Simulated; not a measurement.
**Si: a line through a two-coordinate scan**

How does the energy of Si (Fd-3m, No. 227; 2 atoms in the cell) vary with equal normal strain along x and y, at amplitude of mode 4 (503 cm⁻¹) = −0.048 Å?

Computed with an electronic-structure code (DFT PBE, scalar-relativistic, plane waves, PAW, unless a step's input says otherwise).

8 further runs of the same task are left out: 8 set aside as unsound or not needed.

### 1 The starting structure

It takes space group Fd-3m (No. 227, cubic). The conventional cell has a = 5.470 Å, b = 5.470 Å, c = 5.470 Å, α = 90.00°, β = 90.00°, γ = 90.00°. Si (site symmetry -43m) is surrounded by 4 Si at 2.37 Å.

Structure file:

```
Si
1.0
     0.00000    2.73488    2.73488
     2.73488    0.00000    2.73488
     2.73488    2.73488    0.00000
Si
2
Direct
  0.50000 0.50000 0.50000
  0.75000 0.75000 0.75000
```

This cell was relaxed beforehand with the same method: volume 20.46 Å³/atom, gap on the mesh 0.62 eV.

### 2 Plan of the line

The energy is mapped over a normal mode and a strain (zone-centre modes of the cell shown) (x along [1 0 0], y along [0 1 0], z along [0 0 1] of the conventional cell).

First coordinate, amplitude of mode 4 (503 cm⁻¹), largest displacement in the unstrained cell: 11 values from −0.060 Å. Second coordinate, equal normal strain along x and y: 7 values from −4.00 %.

Nothing else is relaxed (the pattern is fixed in fractional coordinates). Energies count from the relaxed high-symmetry cell. Points are written as (first, second).

The modes come from a phonon run on the reference cell, made beforehand.

The patterns, per unit of each coordinate (Å):

| atom | x1 | y1 | z1 |
| --- | --- | --- | --- |
| Si1 | 1.000 | 0.000 | 0.000 |
| Si2 | -1.000 | 0.000 | 0.000 |

### 3 Grid point (−0.048 Å, −4.00 %)

The input, input.yaml:

```yaml
crystal:
  lattice:
    - [0.0, 2.6254859681, 2.7348812168]
    - [2.6254859681, 0.0, 2.7348812168]
    - [2.6254859681, 2.6254859681, 0.0]
  atoms:
    - { symbol: Si, position: [0.5087755182, 0.4912244818, 0.4912244818] }
    - { symbol: Si, position: [0.7412244818, 0.7587755182, 0.7587755182] }
basis:
  ecutwfc: 420
kpoints:
  mp_grid: { grid: [8, 8, 8] }
hamiltonian:
  xc: pbe
  pseudopotentials: { kind: paw }
scf:
  occupations: { method: gaussian, width: 0.05 }
output:
  forces: true
  stress: true
  eigenvalues: true
```

On the command line:

```console
$ dft run input.yaml --threads 1 --pin off --max-ram 2048MiB --backend cpu --events-out ev --progress --plain --runs-dir out
```

Standard output:

```text
Warning: RAYON_NUM_THREADS=1 ignored (pool sized by the plan → 1); use --threads N
Engine: dft, aarch64-unknown-linux-gnu
Pseudopotentials: kind: paw
Pseudopotential: Si, paw, valence charge 4, recommended cutoff 420 eV (normal), Si.paw
Functional definition: PBE
  parameter kappa = 0.804
  parameter beta = 0.06672455060314922
  exchange = pbe_x(kappa = kappa, mu = beta*pi^2/3)
  correlation = pbe_c(beta = beta)
Crystal: 2 atoms, lattice volume = 37.704 Å³
Basis set: ecut = 420 eV, 741 PW (Γ), exchange–correlation on 54×54×50 points (8 copies of the dense FFT grid, shifted against one another)
Bands: 8, of which v1, the nominal top of the filled ones, is band 4 counted from 1 (3 counted from 0)
Symmetry: 4 space group operations
Space group: C2/c (ITA 15), of the structure as read, at distance tolerance 3.4e-5 Å
k-points: 150 of 512
Non-local potential: Si, projectors of the file, l = 0: 2, l = 1: 2, l = 2: 2
PAW form: soft (Blöchl's): semilocal exchange-correlation on the pseudo side does not see the compensation charge
PAW one-centre angular grid: Si, 110 points (default); XC on 64 Gauss nodes
Initial density: superposition of atomic densities (neutral atoms: chi_scale 0, normalization atom), corrected by the library's trained network
Initial wavefunctions: pseudopotential atomic-orbital guess
Functional: x = pbe(κ = 0.804, μ = 0.2195149727645171), c = pbe(β = 0.06672455060314922)
SCF iter   1: F=—  HF=-1271.458691 eV  |F-HF|=—  |Δ(HF+E_count)|=         —  Δρ=1.08e-3  dr2=4.91e-4  ethr=1.77e-3  ⟨swp⟩=6.0  Hψ=10842  notcnv=0
preconditioner: auto → none  [insulator: Δε(μ)=0.079 eV  Ē_g=9.755 eV  σ=0.050 eV  W_gap=0.72  n_scr=8 (ndim 8)  ℏωp=17.1 eV  f_vac=0.000  D(μ)=0.07/eV (n_scr^D=0)  ε∞_Penn≈4.1]
SCF iter   2: F=—  HF=-1271.458921 eV  |F-HF|=—  |Δ(HF+E_count)|=   2.30e-4  Δρ=4.70e-4  dr2=7.40e-5  ethr=6.14e-6  ⟨swp⟩=2.3  Hψ=2942  notcnv=0
SCF iter   3: F=—  HF=-1271.458966 eV  |F-HF|=—  |Δ(HF+E_count)|=   4.44e-5  Δρ=9.98e-5  dr2=1.94e-6  ethr=9.26e-7  ⟨swp⟩=2.8  Hψ=1824  notcnv=0
SCF iter   4: F=—  HF=-1271.458968 eV  |F-HF|=—  |Δ(HF+E_count)|=   2.02e-6  Δρ=3.90e-5  dr2=2.60e-7  ethr=2.42e-8  ⟨swp⟩=2.1  Hψ=1806  notcnv=0
iter 5 did not close the SCF: its close was put off for the readings that it lacked (scf_convergence_deferred on its scf_iter line)
SCF iter   5: F=-1271.458968 eV  HF=-1271.458968 eV  |F-HF|=5.25e-10  |Δ(HF+E_count)|=   4.62e-7  Δρ=2.60e-6  dr2=2.16e-9  ethr=3.25e-9  ⟨swp⟩=2.0  Hψ=1784  notcnv=0
SCF iter   6: F=-1271.458968 eV  HF=-1271.458968 eV  |F-HF|=4.64e-11  |Δ(HF+E_count)|=  3.81e-10  Δρ=3.20e-7  dr2=3.08e-11  ethr=2.71e-11  ⟨swp⟩=1.1  Hψ=3659  notcnv=0
SCF 1 converged in 6 iterations: F = -1271.458968 eV  dr2 = 3.08e-11
SCF converged after 6 iterations
Free energy (F): -1271.458968 eV
Harris-Foulkes:  -1271.458968 eV  (|F-HF|=4.64e-11)
Internal energy: -1271.458884 eV  (E = F + TS)
E sigma→0 (E₀):  -1271.458926 eV
Entropy (-TS):   -0.000084 eV (-0.042 meV/atom)
Fermi energy:    7.167660 eV
--- Per-component energies (eV) ---
  E_band       = 13.087442
  E_kinetic    = 82.929208
  E_local      = -51.158489  (includes V_loc(G=0)·N_el)
  E_nonlocal   = 52.915445
  E_hartree    = 14.161425
  E_xc         = -111.339056
  E_vxc        = -94.741466  (∫ρ·V_xc dr)
  E_paw        = -1025.850592  (= ΣΔE_a)
  E_vpaw       = -5.180093  (= ΣTr[D̂ρ^β])
  E_aug_tail   = 0.000012  (compensation charges beyond the density's cutoff)
  E_ewald      = -233.116837
  E_smearing   = -0.000084  (= −TS)
  E_closure    = 0.000000  (closes the sum)
  Σ components = -1271.458968   (vs F -1271.458968, Δ=0.00e0)
--- Forces (eV/Å), atoms counted from 1 ---
  atom   1  Si     1.35633462     0.00000000     0.00000000
  atom   2  Si    -1.35633462     0.00000000     0.00000000
  max |Σ_I F_I| component: 0.00e0 eV/Å
--- Stress (GPa, compression-positive) ---
        9.734340       0.000000       0.000000
        0.000000      10.529033      -5.153259
        0.000000      -5.153259       6.448373
  P = ⅓ Tr σ = 8.9039 GPa (89.039 kbar)
--- Band table (eV; the first three rows and the last of 150) ---
  k-point 0: bands = ["-5.5142", "6.3561", "7.0093", "7.3101", "9.2284", "9.3952", "9.7547", "10.9099"]
  k-point 1: bands = ["-5.2965", "5.0207", "6.5153", "6.9100", "9.5103", "9.7723", "10.1014", "12.0813"]
  k-point 2: bands = ["-4.6576", "2.6748", "5.9675", "6.3643", "9.0932", "10.2554", "10.7784", "13.7858"]
  k-point 149: bands = ["-1.3270", "-1.3270", "4.1069", "4.1069", "7.6744", "7.6744", "17.5854", "17.5854"]
```

Wall time 4.9 s (1 thread of Arm Neoverse N1, shared host); peak memory 0.31 GiB.

That is 158 meV from the zero.

### 4 Grid point (−0.048 Å, −2.67 %)

input.yaml: that of step 3 with these lines changed.

```diff
@@ -2,5 +2,5 @@
   lattice:
-    - [0.0, 2.6254859681, 2.7348812168]
-    - [2.6254859681, 0.0, 2.7348812168]
-    - [2.6254859681, 2.6254859681, 0.0]
+    - [0.0, 2.6618598883, 2.7348812168]
+    - [2.6618598883, 0.0, 2.7348812168]
+    - [2.6618598883, 2.6618598883, 0.0]
   atoms:
```

On the command line:

```console
$ dft run input.yaml --threads 1 --pin off --max-ram 2048MiB --backend cpu --events-out ev --progress --plain --runs-dir out
```

Standard output:

```text
Warning: RAYON_NUM_THREADS=1 ignored (pool sized by the plan → 1); use --threads N
[... 8 set-up lines as earlier in the session ...]
Crystal: 2 atoms, lattice volume = 38.756 Å³
Basis set: ecut = 420 eV, 741 PW (Γ), exchange–correlation on 54×54×54 points (8 copies of the dense FFT grid, shifted against one another)
Bands: 8, of which v1, the nominal top of the filled ones, is band 4 counted from 1 (3 counted from 0)
[... 2 set-up lines as earlier in the session ...]
k-points: 150 of 512
[... 6 set-up lines as earlier in the session ...]
SCF iter   1: F=—  HF=-1271.512859 eV  |F-HF|=—  |Δ(HF+E_count)|=         —  Δρ=1.03e-3  dr2=3.11e-4  ethr=1.77e-3  ⟨swp⟩=6.1  Hψ=10830  notcnv=0
preconditioner: auto → none  [insulator: Δε(μ)=0.075 eV  Ē_g=9.628 eV  σ=0.050 eV  W_gap=0.68  n_scr=8 (ndim 8)  ℏωp=16.9 eV  f_vac=0.000  D(μ)=0.09/eV (n_scr^D=0)  ε∞_Penn≈4.1]
SCF iter   2: F=—  HF=-1271.513165 eV  |F-HF|=—  |Δ(HF+E_count)|=   3.06e-4  Δρ=4.49e-4  dr2=4.78e-5  ethr=3.88e-6  ⟨swp⟩=2.2  Hψ=2963  notcnv=0
SCF iter   3: F=—  HF=-1271.513218 eV  |F-HF|=—  |Δ(HF+E_count)|=   5.28e-5  Δρ=1.02e-4  dr2=2.07e-6  ethr=5.97e-7  ⟨swp⟩=2.8  Hψ=1831  notcnv=0
SCF iter   4: F=—  HF=-1271.513220 eV  |F-HF|=—  |Δ(HF+E_count)|=   2.50e-6  Δρ=3.06e-5  dr2=1.92e-7  ethr=2.59e-8  ⟨swp⟩=2.3  Hψ=1840  notcnv=0
iter 5 did not close the SCF: its close was put off for the readings that it lacked (scf_convergence_deferred on its scf_iter line)
SCF iter   5: F=-1271.513221 eV  HF=-1271.513221 eV  |F-HF|=2.58e-10  |Δ(HF+E_count)|=   2.38e-7  Δρ=1.15e-6  dr2=5.50e-10  ethr=2.40e-9  ⟨swp⟩=2.1  Hψ=1770  notcnv=0
SCF iter   6: F=-1271.513221 eV  HF=-1271.513221 eV  |F-HF|=2.77e-11  |Δ(HF+E_count)|=  2.95e-10  Δρ=3.35e-7  dr2=2.44e-11  ethr=6.88e-12  ⟨swp⟩=1.1  Hψ=3651  notcnv=0
SCF 1 converged in 6 iterations: F = -1271.513221 eV  dr2 = 2.44e-11
SCF converged after 6 iterations
Free energy (F): -1271.513221 eV
Harris-Foulkes:  -1271.513221 eV  (|F-HF|=2.77e-11)
Internal energy: -1271.513122 eV  (E = F + TS)
E sigma→0 (E₀):  -1271.513171 eV
Entropy (-TS):   -0.000099 eV (-0.049 meV/atom)
Fermi energy:    6.950586 eV
--- Per-component energies (eV) ---
  E_band       = 11.322120
  E_kinetic    = 81.982543
  E_local      = -52.900792  (includes V_loc(G=0)·N_el)
  E_nonlocal   = 52.514516
  E_hartree    = 14.510935
  E_xc         = -110.923637
  E_vxc        = -94.200274  (∫ρ·V_xc dr)
  E_paw        = -1025.744381  (= ΣΔE_a)
  E_vpaw       = -5.095764  (= ΣTr[D̂ρ^β])
  E_aug_tail   = 0.000012  (compensation charges beyond the density's cutoff)
  E_ewald      = -230.952316
  E_smearing   = -0.000099  (= −TS)
  E_closure    = -0.000000  (closes the sum)
  Σ components = -1271.513221   (vs F -1271.513221, Δ=0.00e0)
--- Forces (eV/Å), atoms counted from 1 ---
  atom   1  Si     1.31114827     0.00000000     0.00000000
  atom   2  Si    -1.31114827     0.00000000     0.00000000
  max |Σ_I F_I| component: 0.00e0 eV/Å
--- Stress (GPa, compression-positive) ---
        6.103991       0.000000       0.000000
        0.000000       6.833240      -4.559374
        0.000000      -4.559374       4.177477
  P = ⅓ Tr σ = 5.7049 GPa (57.049 kbar)
--- Band table (eV; the first three rows and the last of 150) ---
  k-point 0: bands = ["-5.6205", "6.0829", "6.6681", "7.0114", "8.9029", "9.0911", "9.4312", "10.2976"]
  k-point 1: bands = ["-5.4078", "4.7353", "6.2056", "6.6212", "9.1881", "9.4228", "9.7529", "11.5264"]
  k-point 2: bands = ["-4.7839", "2.4236", "5.6853", "6.0738", "8.7432", "9.9221", "10.4349", "13.4703"]
  k-point 149: bands = ["-1.4748", "-1.4748", "3.7984", "3.7984", "7.3506", "7.3506", "17.0209", "17.0209"]
```

It took 4.9 s on 1 thread of Arm Neoverse N1, shared host; peak memory 0.31 GiB.

On the map this point reads 103 meV.

### 5 Grid point (−0.048 Å, −1.33 %)

input.yaml: that of step 4 with these lines changed.

```diff
@@ -2,5 +2,5 @@
   lattice:
-    - [0.0, 2.6618598883, 2.7348812168]
-    - [2.6618598883, 0.0, 2.7348812168]
-    - [2.6618598883, 2.6618598883, 0.0]
+    - [0.0, 2.6985072966, 2.7348812168]
+    - [2.6985072966, 0.0, 2.7348812168]
+    - [2.6985072966, 2.6985072966, 0.0]
   atoms:
```

On the command line:

```console
$ dft run input.yaml --threads 1 --pin off --max-ram 2048MiB --backend cpu --events-out ev --progress --plain --runs-dir out
```

Standard output:

```text
[... 30 lines left out ...]
SCF 1 converged in 6 iterations: F = -1271.545298 eV  dr2 = 1.36e-11
SCF converged after 6 iterations
Free energy (F): -1271.545298 eV
Harris-Foulkes:  -1271.545298 eV  (|F-HF|=4.55e-13)
Internal energy: -1271.545173 eV  (E = F + TS)
E sigma→0 (E₀):  -1271.545235 eV
Entropy (-TS):   -0.000124 eV (-0.062 meV/atom)
Fermi energy:    6.720650 eV
--- Per-component energies (eV) ---
  E_band       = 9.621150
  E_kinetic    = 81.070453
  E_local      = -54.617442  (includes V_loc(G=0)·N_el)
  E_nonlocal   = 52.138951
  E_hartree    = 14.857213
  E_xc         = -110.519539
  E_vxc        = -93.672487  (∫ρ·V_xc dr)
  E_paw        = -1025.640648  (= ΣΔE_a)
  E_vpaw       = -5.012745  (= ΣTr[D̂ρ^β])
  E_aug_tail   = 0.000012  (compensation charges beyond the density's cutoff)
  E_ewald      = -228.834174
  E_smearing   = -0.000124  (= −TS)
  E_closure    = -0.000000  (closes the sum)
  Σ components = -1271.545298   (vs F -1271.545298, Δ=0.00e0)
--- Forces (eV/Å), atoms counted from 1 ---
  atom   1  Si     1.27386141     0.00000000     0.00000000
  atom   2  Si    -1.27386141     0.00000000     0.00000000
  max |Σ_I F_I| component: 0.00e0 eV/Å
--- Stress (GPa, compression-positive) ---
        2.842461       0.000000       0.000000
        0.000000       3.490534      -3.975369
        0.000000      -3.975369       2.200355
  P = ⅓ Tr σ = 2.8445 GPa (28.445 kbar)
--- Band table (eV; the first three rows and the last of 150) ---
  k-point 0: bands = ["-5.7224", "5.8122", "6.3401", "6.7296", "8.5866", "8.7988", "9.1203", "9.6957"]
  k-point 1: bands = ["-5.5146", "4.4559", "5.9011", "6.3507", "8.8589", "9.0865", "9.4237", "10.9858"]
  k-point 2: bands = ["-4.9052", "2.1793", "5.3974", "5.8104", "8.3859", "9.6056", "10.1059", "13.0962"]
  k-point 149: bands = ["-1.6202", "-1.6202", "3.5043", "3.5043", "7.0375", "7.0375", "16.4746", "16.4746"]
```

Wall time 5 s (1 thread of Arm Neoverse N1, shared host); peak memory 0.32 GiB.

On the map this point reads 71 meV.

### 6 Point (−0.048 Å, 0.00 %)

input.yaml: that of step 5 with these lines changed.

```diff
@@ -2,5 +2,5 @@
   lattice:
-    - [0.0, 2.6985072966, 2.7348812168]
-    - [2.6985072966, 0.0, 2.7348812168]
-    - [2.6985072966, 2.6985072966, 0.0]
+    - [0.0, 2.7348812168, 2.7348812168]
+    - [2.7348812168, 0.0, 2.7348812168]
+    - [2.7348812168, 2.7348812168, 0.0]
   atoms:
```

On the command line:

```console
$ dft run input.yaml --threads 1 --pin off --max-ram 2048MiB --backend cpu --events-out ev --progress --plain --runs-dir out
```

Standard output:

```text
Warning: RAYON_NUM_THREADS=1 ignored (pool sized by the plan → 1); use --threads N
[... 8 set-up lines as earlier in the session ...]
Crystal: 2 atoms, lattice volume = 40.911 Å³
Basis set: ecut = 420 eV, 821 PW (Γ), exchange–correlation on 54×54×54 points (8 copies of the dense FFT grid, shifted against one another)
Bands: 8, of which v1, the nominal top of the filled ones, is band 4 counted from 1 (3 counted from 0)
Symmetry: 8 space group operations
Space group: Imma (ITA 74), of the structure as read, at distance tolerance 3.4e-5 Å
k-points: 95 of 512
[... 6 set-up lines as earlier in the session ...]
SCF iter   1: F=—  HF=-1271.556158 eV  |F-HF|=—  |Δ(HF+E_count)|=         —  Δρ=1.24e-3  dr2=4.28e-4  ethr=1.77e-3  ⟨swp⟩=6.1  Hψ=6731  notcnv=0
preconditioner: auto → none  [insulator: Δε(μ)=0.061 eV  Ē_g=9.371 eV  σ=0.050 eV  W_gap=0.61  n_scr=8 (ndim 8)  ℏωp=16.4 eV  f_vac=0.000  D(μ)=0.06/eV (n_scr^D=0)  ε∞_Penn≈4.1]
SCF iter   2: F=—  HF=-1271.556499 eV  |F-HF|=—  |Δ(HF+E_count)|=   3.41e-4  Δρ=5.02e-4  dr2=5.51e-5  ethr=5.35e-6  ⟨swp⟩=2.2  Hψ=1866  notcnv=0
SCF iter   3: F=—  HF=-1271.556556 eV  |F-HF|=—  |Δ(HF+E_count)|=   5.66e-5  Δρ=1.17e-4  dr2=3.04e-6  ethr=6.89e-7  ⟨swp⟩=2.0  Hψ=1140  notcnv=0
iter 4 did not close the SCF: its close was put off for the readings that it lacked (scf_convergence_deferred on its scf_iter line)
SCF iter   4: F=-1271.556559 eV  HF=-1271.556559 eV  |F-HF|=2.20e-8  |Δ(HF+E_count)|=   3.57e-6  Δρ=7.58e-6  dr2=1.24e-8  ethr=3.81e-8  ⟨swp⟩=2.8  Hψ=1195  notcnv=0
iter 5 did not close the SCF: its close was put off for the readings that it lacked (scf_convergence_deferred on its scf_iter line)
SCF iter   5: F=-1271.556559 eV  HF=-1271.556559 eV  |F-HF|=1.56e-9  |Δ(HF+E_count)|=   2.40e-8  Δρ=1.72e-6  dr2=5.29e-10  ethr=1.54e-10  ⟨swp⟩=2.0  Hψ=1130  notcnv=0
SCF iter   6: F=-1271.556559 eV  HF=-1271.556559 eV  |F-HF|=1.59e-12  |Δ(HF+E_count)|=   1.74e-9  Δρ=2.06e-7  dr2=1.44e-11  ethr=6.62e-12  ⟨swp⟩=1.0  Hψ=2320  notcnv=0
SCF 1 converged in 6 iterations: F = -1271.556559 eV  dr2 = 1.44e-11
SCF converged after 6 iterations
Free energy (F): -1271.556559 eV
Harris-Foulkes:  -1271.556559 eV  (|F-HF|=1.59e-12)
Internal energy: -1271.556473 eV  (E = F + TS)
E sigma→0 (E₀):  -1271.556516 eV
Entropy (-TS):   -0.000086 eV (-0.043 meV/atom)
Fermi energy:    6.491783 eV
--- Per-component energies (eV) ---
  E_band       = 8.001823
  E_kinetic    = 80.199750
  E_local      = -56.278237  (includes V_loc(G=0)·N_el)
  E_nonlocal   = 51.793505
  E_hartree    = 15.190995
  E_xc         = -110.131359
  E_vxc        = -93.164048  (∫ρ·V_xc dr)
  E_paw        = -1025.539695  (= ΣΔE_a)
  E_vpaw       = -4.931129  (= ΣTr[D̂ρ^β])
  E_aug_tail   = 0.000013  (compensation charges beyond the density's cutoff)
  E_ewald      = -226.791445
  E_smearing   = -0.000086  (= −TS)
  E_closure    = 0.000000  (closes the sum)
  Σ components = -1271.556559   (vs F -1271.556559, Δ=0.00e0)
--- Forces (eV/Å), atoms counted from 1 ---
  atom   1  Si     1.23766210    -0.00000000    -0.00000000
  atom   2  Si    -1.23766210     0.00000000    -0.00000000
  max |Σ_I F_I| component: 1.21e-17 eV/Å
--- Stress (GPa, compression-positive) ---
       -0.052502       0.000000      -0.000000
        0.000000       0.515608      -3.433947
       -0.000000      -3.433947       0.515608
  P = ⅓ Tr σ = 0.3262 GPa (3.262 kbar)
--- Band table (eV; the first three rows and the last of 95) ---
  k-point 0: bands = ["-5.8191", "5.5487", "6.0288", "6.4661", "8.2831", "8.5216", "8.8257", "9.1138"]
  k-point 1: bands = ["-5.6158", "4.1861", "5.6075", "6.0981", "8.5233", "8.7705", "9.1161", "10.4725"]
  k-point 2: bands = ["-5.0203", "1.9446", "5.1127", "5.5708", "8.0296", "9.3068", "9.7943", "12.6460"]
  k-point 94: bands = ["-1.6096", "-1.6096", "2.2594", "2.2594", "10.1866", "10.1866", "11.0073", "11.0073"]
```

It took 3.4 s on 1 thread of Arm Neoverse N1, shared host; peak memory 0.3 GiB.

That is 60 meV from the zero.

### 7 Point (−0.048 Å, 1.33 %)

input.yaml: that of step 6 with these lines changed.

```diff
@@ -2,5 +2,5 @@
   lattice:
-    - [0.0, 2.7348812168, 2.7348812168]
-    - [2.7348812168, 0.0, 2.7348812168]
-    - [2.7348812168, 2.7348812168, 0.0]
+    - [0.0, 2.771255137, 2.7348812168]
+    - [2.771255137, 0.0, 2.7348812168]
+    - [2.771255137, 2.771255137, 0.0]
   atoms:
```

On the command line:

```console
$ dft run input.yaml --threads 1 --pin off --max-ram 2048MiB --backend cpu --events-out ev --progress --plain --runs-dir out
```

Standard output:

```text
[... 30 lines left out ...]
SCF 1 converged in 6 iterations: F = -1271.548978 eV  dr2 = 6.39e-12
SCF converged after 6 iterations
Free energy (F): -1271.548978 eV
Harris-Foulkes:  -1271.548978 eV  (|F-HF|=4.55e-13)
Internal energy: -1271.548929 eV  (E = F + TS)
E sigma→0 (E₀):  -1271.548954 eV
Entropy (-TS):   -0.000049 eV (-0.024 meV/atom)
Fermi energy:    6.264008 eV
--- Per-component energies (eV) ---
  E_band       = 6.444290
  E_kinetic    = 79.358337
  E_local      = -57.893334  (includes V_loc(G=0)·N_el)
  E_nonlocal   = 51.474602
  E_hartree    = 15.511738
  E_xc         = -109.754840
  E_vxc        = -92.669363  (∫ρ·V_xc dr)
  E_paw        = -1025.439798  (= ΣΔE_a)
  E_vpaw       = -4.849428  (= ΣTr[D̂ρ^β])
  E_aug_tail   = 0.000013  (compensation charges beyond the density's cutoff)
  E_ewald      = -224.805646
  E_smearing   = -0.000049  (= −TS)
  E_closure    = 0.000000  (closes the sum)
  Σ components = -1271.548978   (vs F -1271.548978, Δ=0.00e0)
--- Forces (eV/Å), atoms counted from 1 ---
  atom   1  Si     1.19575116     0.00000000     0.00000000
  atom   2  Si    -1.19575116     0.00000000     0.00000000
  max |Σ_I F_I| component: 0.00e0 eV/Å
--- Stress (GPa, compression-positive) ---
       -2.641300       0.000000       0.000000
        0.000000      -2.143117      -2.951414
        0.000000      -2.951414      -0.932256
  P = ⅓ Tr σ = -1.9056 GPa (-19.056 kbar)
--- Band table (eV; the first three rows and the last of 150) ---
  k-point 0: bands = ["-5.9119", "5.2910", "5.7302", "6.2156", "7.9892", "8.2559", "8.5439", "8.5478"]
  k-point 1: bands = ["-5.7130", "3.9235", "5.3231", "5.8578", "8.1787", "8.4702", "8.8252", "9.9858"]
  k-point 2: bands = ["-5.1309", "1.7172", "4.8333", "5.3464", "7.6739", "9.0198", "9.4959", "12.1722"]
  k-point 149: bands = ["-1.9009", "-1.9009", "2.9643", "2.9643", "6.4515", "6.4515", "15.4511", "15.4511"]
```

It took 5.2 s on 1 thread of Arm Neoverse N1, shared host; peak memory 0.32 GiB.

Energy on the map's scale: 68 meV.

(Continued in part 2 of 2.)
